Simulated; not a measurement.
Program: an electronic-structure code.

Input file:

```yaml
accuracy: low
crystal:
  lattice:
    - [0.0, 4.181, 4.181]
    - [4.181, 0.0, 4.181]
    - [4.181, 4.181, 0.0]
  atoms:
    - { symbol: Mg, position: [0.00846593, -0.03565837, 0.03069762] }
    - { symbol: O, position: [0.25347485, 0.26631502, 0.24565433] }
    - { symbol: Mg, position: [0.03079574, 0.0006624, 0.49955692] }
    - { symbol: O, position: [0.2504013, 0.25788766, 0.77015545] }
    - { symbol: Mg, position: [0.00225535, 0.48735242, 1.14e-06] }
    - { symbol: O, position: [0.19641607, 0.70770517, 0.36982715] }
    - { symbol: Mg, position: [0.00483216, 0.49408717, 0.51130068] }
    - { symbol: O, position: [0.27812695, 0.79549385, 0.6976054] }
    - { symbol: Mg, position: [0.51221148, 0.02060479, -0.0438013] }
    - { symbol: O, position: [0.78204255, 0.23817393, 0.26294465] }
    - { symbol: Mg, position: [0.52255979, 0.0463538, 0.50006198] }
    - { symbol: O, position: [0.75962344, 0.24267084, 0.77080897] }
    - { symbol: Mg, position: [0.43474694, 0.46019224, -0.09645331] }
    - { symbol: O, position: [0.75010801, 0.75465228, 0.28727568] }
    - { symbol: Mg, position: [0.55091266, 0.51666536, 0.48492026] }
    - { symbol: O, position: [0.78137179, 0.77637727, 0.77186654] }
    - { symbol: Mg, position: [0.50929095, 0.58921961, 0.11141814] }
basis:
  ecutwfc: 420.0
kpoints:
  mp_grid: { grid: [2, 2, 2] }
hamiltonian:
  xc: lda
  pseudopotentials: { kind: paw, paw: { folder: soft_1 } }
scf:
  occupations: { method: fermi_dirac, width: 0.02 }
  lower_state_search: "off"
  max_iter: 63
md:
  timestep: 1
  n_steps: 25
  ensemble: nve
  temperature: 1680.0
  initial_velocities: maxwell_boltzmann
  seed: 590810
  friction: 0.01
```

Command:

```bash
$ dft run input.yaml --threads 1 --pin off --max-ram 3072MiB --backend cpu --events-out ev --progress --plain --runs-dir out
```

What happens when this is run?

The input was rejected before any iteration.

```
Error: invalid value for `md.friction`: only applies to ensemble: nvt_langevin or npt_langevin — drop it or switch ensemble
```

Time and hardware: the LDA dynamics run behind this (17 atoms in its input) lasted 0.02 s of wall time on one thread of Arm Neoverse V2. The host was shared, so the time is rough. The program was a development build.
